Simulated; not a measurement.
# SnSe2: elastic constants, part 2 of 4

Aim: the elastic tensor from the stress of slightly strained cells, and the moduli that follow. Runs: cell and atoms relaxed (PAW); elastic constants (PAW); reference run (PAW); in-plane strain -0.02, out-of-plane length and atoms relaxed (PAW); in-plane strain -0.01, out-of-plane length and atoms relaxed (PAW); in-plane strain -0.005, out-of-plane length and atoms relaxed (PAW); in-plane strain +0.005, out-of-plane length and atoms relaxed (PAW); in-plane strain +0.01, out-of-plane length and atoms relaxed (PAW); in-plane strain +0.02, out-of-plane length and atoms relaxed (PAW).

DFT r²SCAN. The steps go on from the part before.

### 4 Elastic constants, PAW

input.yaml

```yaml
crystal:
  lattice:
    - [3.84060757488, 0.0, 0.0]
    - [-1.92030378744, 3.32606372581, 0.0]
    - [0.0, 0.0, 6.52199931993]
  atoms:
    - { symbol: Sn, position: [0.0, 0.0, 0.0] }
    - { symbol: Se, position: [0.333333333333, 0.666666666667, 0.24132321694] }
    - { symbol: Se, position: [0.666666666667, 0.333333333333, 0.75867678306] }
kpoints:
  mp_grid: { grid: [6, 6, 4] }
scf:
  occupations: { method: fixed }
hamiltonian:
  xc: r2scan
  pseudopotentials: { kind: paw }
elastic:
  mode: relaxed_ion
  stencil: two_point
  amplitude: 0.005
```

Run with:

```sh
$ dft run input.yaml --threads 1 --pin off --max-ram 3072MiB --backend cpu --events-out ev --progress --plain --runs-dir out
```

Log:

```text
Engine: dft
Pseudopotentials: kind: paw
Pseudopotential: Sn, paw, valence charge 14, recommended cutoff 500 eV (meta_gga), Sn.paw
Pseudopotential: Se, paw, valence charge 16, recommended cutoff 500 eV (meta_gga), Se.paw
Functional definition: r2SCAN
  parameter k0 = 0.174
  parameter k1 = 0.065
  parameter a1 = 4.9479
  exchange = r2scan_x(k0 = k0, k1 = k1, a1 = a1)
  correlation = r2scan_c
Crystal: 3 atoms, lattice volume = 83.313 Å³
Basis set: ecut = 500 eV, 2057 PW (Γ), exchange–correlation on 120×120×192 points (64 copies of the dense FFT grid, shifted against one another)
Bands: 28, of which v1, the nominal top of the filled ones, is band 23 counted from 1 (22 counted from 0)
Symmetry: 12 space group operations
Space group: P-3m1 (ITA 164), of the structure as read, at distance tolerance 4.4e-5 Å
k-points: 24 of 144
Non-local potential: Sn, projectors of the file, l = 0: 2, l = 1: 2, l = 2: 2, l = 3: 2
Non-local potential: Se, projectors of the file, l = 0: 2, l = 1: 2, l = 2: 3, l = 3: 1
PAW form: soft (Blöchl's): semilocal exchange-correlation on the pseudo side does not see the compensation charge
PAW frozen core: Sn, regenerated for the run's functional (the file was generated under x = pbe(κ = 0.804, μ = 0.2195149727645171), c = pbe(β = 0.06672455060314922))
PAW frozen core: Se, regenerated for the run's functional (the file was generated under x = pbe(κ = 0.804, μ = 0.2195149727645171), c = pbe(β = 0.06672455060314922))
PAW one-centre angular grid: Sn, 590 points (default); XC on 249 of its mesh's 2787 points in the sphere
PAW one-centre angular grid: Se, 590 points (default); XC on 160 Gauss nodes
Initial density: superposition of atomic densities (neutral atoms: chi_scale 0, normalization atom), corrected by the library's trained network
Initial wavefunctions: pseudopotential atomic-orbital guess
Functional: x = r2scan, c = r2scan; τ floored in thin density (d = 2e-4 eV/Å³)
SCF iter   1: F=—  HF=-16996.152388 eV  |F-HF|=—  |Δ(HF+E_count)|=         —  Δρ=6.38e-3  dr2=6.01e-2  dr2_τ=6.81e-3  ethr=1.77e-3  ⟨swp⟩=5.0  Hψ=2461  notcnv=0  defer=67
preconditioner: auto → Resta (q_TF=auto, 2.471 Å⁻¹)  ε∞=2.5  [insulator: Δε(μ)=1.077 eV  Ē_g=16.794 eV  n_scr=22 (ndim 8)  ℏωp=20.7 eV  f_vac=0.132  ε∞_Penn≈2.5]
SCF iter   2: F=—  HF=-16996.164016 eV  |F-HF|=—  |Δ(HF+E_count)|=   1.16e-2  Δρ=2.86e-3  dr2=4.79e-3  dr2_τ=2.40e-4  ethr=1.31e-4  ⟨swp⟩=2.8  Hψ=1374  notcnv=0  defer=69
SCF iter   3: F=—  HF=-16996.164607 eV  |F-HF|=—  |Δ(HF+E_count)|=   5.90e-4  Δρ=1.15e-3  dr2=7.35e-4  dr2_τ=1.37e-5  ethr=1.04e-5  ⟨swp⟩=2.5  Hψ=920  notcnv=0  defer=69
SCF iter   4: F=—  HF=-16996.164713 eV  |F-HF|=—  |Δ(HF+E_count)|=   1.06e-4  Δρ=2.01e-4  dr2=2.19e-5  dr2_τ=9.72e-7  ethr=1.60e-6  ⟨swp⟩=2.0  Hψ=904  notcnv=0  defer=69
SCF iter   5: F=—  HF=-16996.164714 eV  |F-HF|=—  |Δ(HF+E_count)|=   1.30e-6  Δρ=6.73e-5  dr2=2.46e-6  dr2_τ=5.51e-8  ethr=4.75e-8  ⟨swp⟩=2.0  Hψ=1200  notcnv=0  defer=24
SCF iter   6: F=—  HF=-16996.164716 eV  |F-HF|=—  |Δ(HF+E_count)|=   2.04e-6  Δρ=8.27e-6  dr2=8.80e-8  dr2_τ=1.05e-9  ethr=5.34e-9  ⟨swp⟩=2.0  Hψ=817  notcnv=0  defer=24
SCF iter   7: F=—  HF=-16996.164716 eV  |F-HF|=—  |Δ(HF+E_count)|=   2.57e-8  Δρ=2.89e-6  dr2=1.30e-8  dr2_τ=4.22e-10  ethr=1.91e-10  ⟨swp⟩=2.0  Hψ=911  notcnv=0  defer=24
SCF iter   8: F=—  HF=-16996.164716 eV  |F-HF|=—  |Δ(HF+E_count)|=   3.57e-9  Δρ=1.01e-6  dr2=1.27e-9  dr2_τ=2.14e-11  ethr=2.83e-11  ⟨swp⟩=2.0  Hψ=888  notcnv=0  defer=24
SCF iter   9: F=—  HF=-16996.164716 eV  |F-HF|=—  |Δ(HF+E_count)|=  1.89e-10  Δρ=1.33e-7  dr2=1.69e-11  dr2_τ=6.55e-13  ethr=2.76e-12  ⟨swp⟩=2.0  Hψ=820  notcnv=0  defer=24
SCF iter  10: F=—  HF=-16996.164716 eV  |F-HF|=—  |Δ(HF+E_count)|=  2.18e-11  Δρ=4.88e-8  dr2=3.71e-12  dr2_τ=6.69e-14  ethr=3.68e-14 (applied; sched 1.00e-12)  ⟨swp⟩=2.0  Hψ=960  notcnv=0  defer=24
SCF iter  11: F=-16996.164716 eV  HF=-16996.164716 eV  |F-HF|=7.28e-12  |Δ(HF+E_count)|=  3.64e-12  Δρ=5.06e-9  dr2=2.67e-14  dr2_τ=6.28e-16  ethr=1.00e-12  ⟨swp⟩=9.1  Hψ=3881  notcnv=0
SCF 1 converged in 11 iterations: F = -16996.164716 eV  dr2 = 2.67e-14
relax step   1: F+E_penalty+E_count = -16996.16471592 eV  Δ(F+E_penalty+E_count) = +0.000e0 eV  max|allowed force component| = 8.536e-3 eV/Å  Δτ_max = 0.0000 Å  (11 SCF iters, accepted)
Initial density: handed on by an earlier stage of this run
Initial wavefunctions: pseudopotential atomic-orbital guess (no wavefunctions were taken with the density)
iter 1 solved again at ethr=8.58e-4 eV; its pass at ethr=3.10e-3 eV (dr2=3.95e-1 eV) is discarded
SCF iter   1: F=—  HF=-16996.278837 eV  |F-HF|=—  |Δ(HF+E_count)|=         —  Δρ=2.14e-2  dr2=3.98e-1  dr2_τ=1.12e-3  ethr=8.58e-4  ⟨swp⟩=1.0  Hψ=3328  notcnv=0  defer=29
preconditioner: auto → Resta (q_TF=auto, 2.471 Å⁻¹)  ε∞=2.5  [insulator: Δε(μ)=1.065 eV  Ē_g=16.919 eV  n_scr=22 (ndim 8)  ℏωp=20.7 eV  f_vac=0.135  ε∞_Penn≈2.5]
SCF iter   2: F=—  HF=-16996.163765 eV  |F-HF|=—  |Δ(HF+E_count)|=   1.15e-1  Δρ=8.45e-3  dr2=2.53e-2  dr2_τ=3.45e-4  ethr=8.58e-4  ⟨swp⟩=2.0  Hψ=850  notcnv=0  defer=43
SCF iter   3: F=—  HF=-16996.162190 eV  |F-HF|=—  |Δ(HF+E_count)|=   1.58e-3  Δρ=2.00e-3  dr2=8.50e-4  dr2_τ=4.42e-5  ethr=5.49e-5  ⟨swp⟩=2.1  Hψ=1187  notcnv=0  defer=67
SCF iter   4: F=—  HF=-16996.164379 eV  |F-HF|=—  |Δ(HF+E_count)|=   2.19e-3  Δρ=2.88e-4  dr2=7.62e-5  dr2_τ=3.51e-6  ethr=1.85e-6  ⟨swp⟩=2.0  Hψ=1251  notcnv=0  defer=69
SCF iter   5: F=—  HF=-16996.164672 eV  |F-HF|=—  |Δ(HF+E_count)|=   2.93e-4  Δρ=9.95e-5  dr2=5.37e-6  dr2_τ=2.03e-7  ethr=1.66e-7  ⟨swp⟩=2.0  Hψ=1251  notcnv=0  defer=69
SCF iter   6: F=—  HF=-16996.164683 eV  |F-HF|=—  |Δ(HF+E_count)|=   1.14e-5  Δρ=2.42e-5  dr2=3.50e-7  dr2_τ=1.22e-8  ethr=1.17e-8  ⟨swp⟩=2.0  Hψ=1200  notcnv=0  defer=24
SCF iter   7: F=—  HF=-16996.164682 eV  |F-HF|=—  |Δ(HF+E_count)|=   9.63e-7  Δρ=3.77e-6  dr2=2.05e-8  dr2_τ=4.88e-10  ethr=7.61e-10  ⟨swp⟩=2.0  Hψ=981  notcnv=0  defer=24
SCF iter   8: F=—  HF=-16996.164682 eV  |F-HF|=—  |Δ(HF+E_count)|=   1.47e-8  Δρ=1.27e-6  dr2=1.92e-9  dr2_τ=4.11e-11  ethr=4.47e-11  ⟨swp⟩=2.8  Hψ=1200  notcnv=0  defer=24
SCF iter   9: F=—  HF=-16996.164682 eV  |F-HF|=—  |Δ(HF+E_count)|=   1.38e-9  Δρ=1.42e-7  dr2=1.62e-11  dr2_τ=4.34e-13  ethr=4.18e-12  ⟨swp⟩=3.0  Hψ=1190  notcnv=0  defer=24
SCF iter  10: F=—  HF=-16996.164682 eV  |F-HF|=—  |Δ(HF+E_count)|=    0.00e0  Δρ=2.61e-8  dr2=1.12e-12  dr2_τ=4.74e-14  ethr=3.52e-14 (applied; sched 1.00e-12)  ⟨swp⟩=2.0  Hψ=1200  notcnv=0  defer=24
SCF iter  11: F=-16996.164682 eV  HF=-16996.164682 eV  |F-HF|=7.28e-12  |Δ(HF+E_count)|=  3.64e-12  Δρ=5.45e-9  dr2=3.31e-14  dr2_τ=3.54e-16  ethr=1.00e-12  ⟨swp⟩=4.9  Hψ=2450  notcnv=0
SCF 2 converged in 11 iterations: F = -16996.164682 eV  dr2 = 3.31e-14
relax step   2: F+E_penalty+E_count = -16996.16468241 eV  Δ(F+E_penalty+E_count) = +3.351e-5 eV  max|allowed force component| = 2.036e-2 eV/Å  Δτ_max = 0.0028 Å  (11 SCF iters, rejected (line search))
Initial wavefunctions: those handed on with the density
iter 1 solved again at ethr=3.06e-8 eV; its pass at ethr=3.10e-3 eV (dr2=1.41e-5 eV) is discarded
SCF iter   1: F=—  HF=-16996.164718 eV  |F-HF|=—  |Δ(HF+E_count)|=         —  Δρ=1.20e-4  dr2=1.32e-5  dr2_τ=1.82e-5  ethr=3.06e-8  ⟨swp⟩=2.0  Hψ=2446  notcnv=0  defer=46
preconditioner: auto → Resta (q_TF=auto, 2.471 Å⁻¹)  ε∞=2.5  [insulator: Δε(μ)=1.042 eV  Ē_g=16.846 eV  n_scr=22 (ndim 8)  ℏωp=20.7 eV  f_vac=0.135  ε∞_Penn≈2.5]
SCF iter   2: F=—  HF=-16996.164725 eV  |F-HF|=—  |Δ(HF+E_count)|=   6.92e-6  Δρ=5.84e-5  dr2=2.26e-6  dr2_τ=2.03e-8  ethr=2.88e-8  ⟨swp⟩=2.0  Hψ=840  notcnv=0  defer=26
SCF iter   3: F=—  HF=-16996.164723 eV  |F-HF|=—  |Δ(HF+E_count)|=   2.02e-6  Δρ=1.65e-5  dr2=2.60e-7  dr2_τ=5.55e-9  ethr=4.91e-9  ⟨swp⟩=2.0  Hψ=830  notcnv=0  defer=24
SCF iter   4: F=—  HF=-16996.164723 eV  |F-HF|=—  |Δ(HF+E_count)|=   7.39e-8  Δρ=4.62e-6  dr2=1.80e-8  dr2_τ=5.38e-10  ethr=5.65e-10  ⟨swp⟩=2.0  Hψ=1200  notcnv=0  defer=24
SCF iter   5: F=—  HF=-16996.164723 eV  |F-HF|=—  |Δ(HF+E_count)|=   2.03e-9  Δρ=1.65e-6  dr2=2.36e-9  dr2_τ=7.90e-11  ethr=3.91e-11  ⟨swp⟩=2.0  Hψ=1200  notcnv=0  defer=24
SCF iter   6: F=—  HF=-16996.164723 eV  |F-HF|=—  |Δ(HF+E_count)|=  7.57e-10  Δρ=3.77e-7  dr2=1.20e-10  dr2_τ=2.12e-12  ethr=5.14e-12  ⟨swp⟩=2.0  Hψ=1200  notcnv=0  defer=24
SCF iter   7: F=—  HF=-16996.164723 eV  |F-HF|=—  |Δ(HF+E_count)|=  1.38e-10  Δρ=1.15e-7  dr2=9.79e-12  dr2_τ=2.22e-13  ethr=2.62e-13 (applied; sched 1.00e-12)  ⟨swp⟩=2.0  Hψ=960  notcnv=0  defer=24
SCF iter   8: F=—  HF=-16996.164723 eV  |F-HF|=—  |Δ(HF+E_count)|=  7.28e-12  Δρ=2.12e-8  dr2=4.80e-13  dr2_τ=1.47e-14  ethr=2.13e-14 (applied; sched 1.00e-12)  ⟨swp⟩=2.3  Hψ=1155  notcnv=0  defer=24
SCF iter   9: F=-16996.164723 eV  HF=-16996.164723 eV  |F-HF|=1.09e-11  |Δ(HF+E_count)|=  7.28e-12  Δρ=6.06e-9  dr2=2.84e-14  dr2_τ=8.15e-16  ethr=1.00e-12  ⟨swp⟩=4.9  Hψ=2497  notcnv=0
SCF 3 converged in 9 iterations: F = -16996.164723 eV  dr2 = 2.84e-14
relax step   3: F+E_penalty+E_count = -16996.16472309 eV  Δ(F+E_penalty+E_count) = -7.170e-6 eV  max|allowed force component| = 1.137e-5 eV/Å  Δτ_max = 0.0008 Å  (9 SCF iters, accepted)
[... 33 lines left out ...]
relax step   1: F+E_penalty+E_count = -16996.16370143 eV  Δ(F+E_penalty+E_count) = +0.000e0 eV  max|allowed force component| = 2.986e-2 eV/Å  Δτ_max = 0.0000 Å  (11 SCF iters, accepted)
[... 6 lines left out ...]
relax step   4: F+E_penalty+E_count = -16996.16469170 eV  Δ(F+E_penalty+E_count) = -3.108e-8 eV  max|allowed force component| = 1.658e-6 eV/Å  Δτ_max = 0.0001 Å  (6 SCF iters, accepted)
[... 17 lines left out ...]
relax step   1: F+E_penalty+E_count = -16996.16450512 eV  Δ(F+E_penalty+E_count) = +0.000e0 eV  max|allowed force component| = 2.700e-2 eV/Å  Δτ_max = 0.0000 Å  (11 SCF iters, accepted)
[... 13 lines left out ...]
relax step   2: F+E_penalty+E_count = -16996.16469259 eV  Δ(F+E_penalty+E_count) = -1.875e-4 eV  max|allowed force component| = 8.124e-4 eV/Å  Δτ_max = 0.0069 Å  (10 SCF iters, accepted)
SCF iter   1: F=—  HF=-16996.164693 eV  |F-HF|=—  |Δ(HF+E_count)|=         —  Δρ=4.91e-6  dr2=2.20e-8  dr2_τ=3.05e-8  ethr=3.29e-10  ⟨swp⟩=5.0  Hψ=6247  notcnv=0  defer=47
preconditioner: auto → Resta (q_TF=auto, 2.471 Å⁻¹)  ε∞=2.5  [insulator: Δε(μ)=1.038 eV  Ē_g=16.846 eV  n_scr=22 (ndim 8)  ℏωp=20.7 eV  f_vac=0.135  ε∞_Penn≈2.5]
SCF iter   2: F=—  HF=-16996.164693 eV  |F-HF|=—  |Δ(HF+E_count)|=   1.01e-8  Δρ=2.42e-6  dr2=3.86e-9  dr2_τ=3.49e-11  ethr=4.78e-11  ⟨swp⟩=2.0  Hψ=2068  notcnv=0  defer=47
SCF iter   3: F=—  HF=-16996.164693 eV  |F-HF|=—  |Δ(HF+E_count)|=  2.66e-10  Δρ=6.79e-7  dr2=4.41e-10  dr2_τ=9.48e-12  ethr=8.38e-12  ⟨swp⟩=2.0  Hψ=1627  notcnv=0  defer=47
SCF iter   4: F=—  HF=-16996.164693 eV  |F-HF|=—  |Δ(HF+E_count)|=  1.24e-10  Δρ=1.90e-7  dr2=2.95e-11  dr2_τ=8.45e-13  ethr=9.58e-13 (applied; sched 1.00e-12)  ⟨swp⟩=3.0  Hψ=2160  notcnv=0  defer=47
SCF iter   5: F=—  HF=-16996.164693 eV  |F-HF|=—  |Δ(HF+E_count)|=  7.28e-12  Δρ=6.37e-8  dr2=3.67e-12  dr2_τ=1.47e-13  ethr=6.42e-14 (applied; sched 1.00e-12)  ⟨swp⟩=2.0  Hψ=2350  notcnv=0  defer=47
SCF iter   6: F=—  HF=-16996.164693 eV  |F-HF|=—  |Δ(HF+E_count)|=  3.64e-12  Δρ=1.53e-8  dr2=1.92e-13  dr2_τ=3.64e-15  ethr=7.97e-15 (applied; sched 1.00e-12)  ⟨swp⟩=2.0  Hψ=2350  notcnv=0  defer=47
SCF iter   7: F=-16996.164693 eV  HF=-16996.164693 eV  |F-HF|=0.00e0  |Δ(HF+E_count)|=  3.64e-12  Δρ=5.27e-9  dr2=1.84e-14  dr2_τ=4.17e-16  ethr=1.00e-12  ⟨swp⟩=4.6  Hψ=4209  notcnv=0
SCF 30 converged in 7 iterations: F = -16996.164693 eV  dr2 = 1.84e-14
relax step   3: F+E_penalty+E_count = -16996.16469265 eV  Δ(F+E_penalty+E_count) = -6.606e-8 eV  max|allowed force component| = 3.419e-6 eV/Å  Δτ_max = 0.0001 Å  (7 SCF iters, accepted)
iter 1 solved again at ethr=1.00e-12 eV; its pass at ethr=3.10e-3 eV (dr2=4.32e-14 eV) is discarded
SCF iter   1: F=—  HF=-16996.164693 eV  |F-HF|=—  |Δ(HF+E_count)|=         —  Δρ=5.27e-9  dr2=1.83e-14  dr2_τ=4.02e-16  ethr=1.00e-12  ⟨swp⟩=2.0  Hψ=4570  notcnv=0  defer=47
SCF iter   2: F=-16996.164693 eV  HF=-16996.164693 eV  |F-HF|=7.28e-12  |Δ(HF+E_count)|=  1.46e-11  Δρ=3.18e-9  dr2=7.30e-15  dr2_τ=1.22e-16  ethr=1.00e-12  ⟨swp⟩=5.0  Hψ=4888  notcnv=0
SCF 31 converged in 2 iterations: F = -16996.164693 eV  dr2 = 7.30e-15
SCF converged after 2 iterations
Free energy (F): -16996.164723 eV
Harris-Foulkes:  -16996.164723 eV  (|F-HF|=3.64e-12)
Internal energy: -16996.164723 eV  (E = F + TS)
E sigma→0 (E₀):  -16996.164723 eV
Fermi energy:    6.674085 eV
--- Per-component energies (eV) ---
  E_band       = -940.910164
  E_kinetic    = 424.118428
  E_local      = -6471.683941  (includes V_loc(G=0)·N_el)
  E_nonlocal   = -1221.997575
  E_hartree    = 3292.106163
  E_xc         = -569.309514
  E_vxc        = -313.433834  (∫ρ·V_xc dr)
  E_paw        = -8014.997042  (= ΣΔE_a)
  E_vpaw       = 41.115466  (= ΣTr[D̂ρ^β])
  E_aug_tail   = -0.000417  (compensation charges beyond the density's cutoff)
  E_vtau       = 16.759381  (kinetic-family band-sum trace: ∫τ·v_τ [+ j·A + Jᵃ·Aᵃ] dr)
  E_ewald      = -4431.606604
  E_core_change = -2.794221  (= ΣΔE_core)
  E_smearing   = -0.000000  (= −TS)
  E_closure    = 0.000000  (closes the sum)
  Σ components = -16996.164723   (vs F -16996.164723, Δ=0.00e0)
--- Forces (eV/Å), atoms counted from 1 ---
  atom   1  Sn     0.00000000     0.00000000    -0.00000000
  atom   2  Se     0.00000000     0.00000000    -0.00001129
  atom   3  Se     0.00000000    -0.00000000     0.00001129
  max |Σ_I F_I| component: 2.63e-30 eV/Å
--- Stress (GPa, compression-positive) ---
        0.095430       0.000000       0.000000
       -0.000000       0.095430       0.000000
        0.000000       0.000000       0.009499
  P = ⅓ Tr σ = 0.0668 GPa (0.668 kbar)
--- Band table (eV; the first three rows and the last of 24) ---
  k-point 0: bands = ["-40.7382", "-40.7382", "-40.7382", "-40.7382", "-40.7094", "-40.7094", "-40.7089", "-40.7089", "-40.6968", "-40.6966", "-15.1748", "-15.1748", "-15.1332", "-15.1234", "-15.1234", "-7.3957", "-5.8275", "0.7927", "6.1524", "6.1524", "6.4175", "6.4906", "6.4906", "8.1921", "10.2948", "11.7471", "11.7471", "15.0566"]
  k-point 1: bands = ["-40.7382", "-40.7382", "-40.7382", "-40.7382", "-40.7094", "-40.7094", "-40.7090", "-40.7090", "-40.6968", "-40.6967", "-15.1748", "-15.1748", "-15.1332", "-15.1234", "-15.1234", "-7.3464", "-5.9256", "1.0795", "5.5663", "6.1217", "6.1217", "6.5373", "6.5373", "8.8655", "10.2782", "11.6654", "11.6654", "15.3515"]
  k-point 2: bands = ["-40.7382", "-40.7382", "-40.7382", "-40.7382", "-40.7093", "-40.7093", "-40.7090", "-40.7090", "-40.6968", "-40.6967", "-15.1747", "-15.1747", "-15.1332", "-15.1234", "-15.1234", "-7.2908", "-6.0283", "1.4238", "4.8795", "6.0967", "6.0967", "6.5786", "6.5786", "9.3360", "10.2381", "11.5866", "11.5866", "15.6067"]
  k-point 23: bands = ["-40.7379", "-40.7378", "-40.7378", "-40.7378", "-40.7095", "-40.7093", "-40.7093", "-40.7091", "-40.6964", "-40.6964", "-15.1928", "-15.1928", "-15.1228", "-15.1228", "-15.1033", "-5.3740", "-5.3740", "-0.5431", "2.7844", "2.7844", "3.2122", "6.2057", "6.2057", "9.2230", "11.9166", "11.9166", "13.3801", "15.5369"]
--- Elastic constants: 3 strain directions × 2 members + reference (group order 12) ---
  dense FFT box of the reference and of every strained cell: 30×30×48
  strains applied: 11, 33, 23; error gains: componentwise 1.00 (the most a stress slope's error grows in a printed constant), spectral 1.41 (1 for all six strains in a standard setting)
  reference relaxed by the batch: 3 steps; max|allowed force component| 8.54e-3 eV/Å at the deck's positions, 1.14e-5 at the last accepted step, 1.13e-5 by the solve of record
  largest displacement 8.4e-4 Å; the constants are those of the deck's cell at these positions:
  atoms:
    - { symbol: Sn, position: [4.8359755224197606e-37, -4.285770296542875e-50, 5.5412566980413865e-21] }
    - { symbol: Se, position: [0.33333333333333337, 0.6666666666666667, 0.24119462121625618] }
    - { symbol: Se, position: [0.6666666666666667, 0.33333333333333337, 0.7588053787837439] }
  C = ∂σ_k/∂η_j (tension-positive GPa; Voigt order 11 22 33 23 13 12):
       104.389     27.205      6.104     -0.156      0.000      0.000
        27.205    104.389      6.104      0.156      0.000     -0.000
         6.009      6.009     13.726      0.000      0.000     -0.000
        -0.157      0.157      0.000      4.842     -0.000     -0.000
         0.000     -0.000      0.000      0.000      4.842     -0.157
        -0.000      0.000      0.000     -0.000     -0.156     38.592
  reference stress σ⁰ (GPa):     -0.095     -0.095     -0.009     -0.000     -0.000     -0.000
  C* (energy form; C + prestress term) asymmetry max|C*_kj − C*_jk| = 8.352e-3 GPa — a small one proves nothing (zero by symmetry where the batch's group is 432, −43m or m−3m); a large one is finite-difference/SCF noise where every solve meets its electron count
  moduli (Voigt/Reuss/Hill, GPa): K = 33.46/12.85/23.16   G = 21.87/8.61/15.24   E = 37.49   ν = 0.230
  mechanically stable: yes (min eigenvalue of sym C = 4.84 GPa)
  strain η (Voigt 11):  stress-route row diagonal C_11 = 104.39 GPa, energy-path curvature d²(F+E_count+ΔE)/dδ²/Ω₀ = 104.37 GPa
         δ    σ_11 (GPa)             F (eV)   n_scf  n_hpsi   n_pw
    -5.000e-3      -0.6282      -16996.1637893       2   10523   2122   relax 4 steps, max|allowed force component| 1.68e-5 eV/Å
     5.000e-3       0.4157      -16996.1643045       2   10544   2144   relax 3 steps, max|allowed force component| 3.46e-6 eV/Å
  strain η (Voigt 33):  stress-route row diagonal C_33 = 13.73 GPa, energy-path curvature d²(F+E_count+ΔE)/dδ²/Ω₀ = 13.73 GPa
         δ    σ_33 (GPa)             F (eV)   n_scf  n_hpsi   n_pw
    -5.000e-3      -0.0815      -16996.1646067       2    5378   2116   relax 3 steps, max|allowed force component| 2.95e-6 eV/Å
     5.000e-3       0.0557      -16996.1646626       2    5366   2142   relax 3 steps, max|allowed force component| 3.33e-6 eV/Å
  strain η (Voigt 23):  stress-route row diagonal C_44 = 4.84 GPa, energy-path curvature d²(F+E_count+ΔE)/dδ²/Ω₀ = 4.87 GPa
         δ    σ_23 (GPa)             F (eV)   n_scf  n_hpsi   n_pw
    -5.000e-3      -0.0248      -16996.1646917       2   10560   2127   relax 4 steps, max|allowed force component| 1.66e-6 eV/Å
     5.000e-3       0.0237      -16996.1646927       2   10502   2127   relax 3 steps, max|allowed force component| 3.42e-6 eV/Å
```

Wall time 6.2 min (1 thread of Arm Neoverse V1, shared host); peak memory 0.64 GiB.

C in GPa (Voigt order xx, yy, zz, yz, xz, xy):

```
104.4  27.2   6.1  -0.2   0.0   0.0
 27.2 104.4   6.1   0.2   0.0   0.0
  6.1   6.1  13.7   0.0   0.0   0.0
 -0.2   0.2   0.0   4.8   0.0   0.0
  0.0   0.0   0.0   0.0   4.8  -0.2
  0.0   0.0   0.0   0.0  -0.2  38.6
```

### 5 Reference run, fine mesh, PAW

Edit input.yaml of step 4 so:

```diff
@@ -16,5 +16,12 @@
   pseudopotentials: { kind: paw }
-elastic:
-  mode: relaxed_ion
-  stencil: two_point
-  amplitude: 0.005
+output:
+  forces: true
+  stress: true
+  eigenvalues: true
+  eigenstates:
+    nscf_kmesh: { grid: [10, 10, 6] }
+    de_dk: true
+    e_range: [-9, 11.01871613812]
+checkpoint:
+  write: ck
+  write_wavefunctions: false
```

Run with:

```sh
$ dft run input.yaml --threads 1 --pin off --max-ram 3072MiB --backend cpu --events-out ev --progress --plain --runs-dir out
```

Log, cut to the lines that bear on the results:

```text
[...]
[... 4 set-up lines as earlier in the session ...]
[...]
Crystal: 3 atoms, lattice volume = 83.313 Å³
Basis set: ecut = 500 eV, 2057 PW (Γ), exchange–correlation on 120×120×192 points (64 copies of the dense FFT grid, shifted against one another)
[...]
--- Stress (GPa, compression-positive) ---
        0.076438       0.000000       0.000000
       -0.000000       0.076438       0.000000
        0.000000       0.000000      -0.039700
  P = ⅓ Tr σ = 0.0377 GPa (0.377 kbar)
--- Band table (eV; the first three rows and the last of 24) ---
[...]
--- Fermi surface from the table of eigenstates not read: on its mesh, or on one of the eight of every second point, the electrons fill whole bands (an insulator's do; a metal wants a denser output.eigenstates.nscf_kmesh) ---
```

Run time: 25 s. Hardware: 1 thread of Arm Neoverse V1, shared host; peak memory 0.55 GiB.

[end of part 2 of 4]
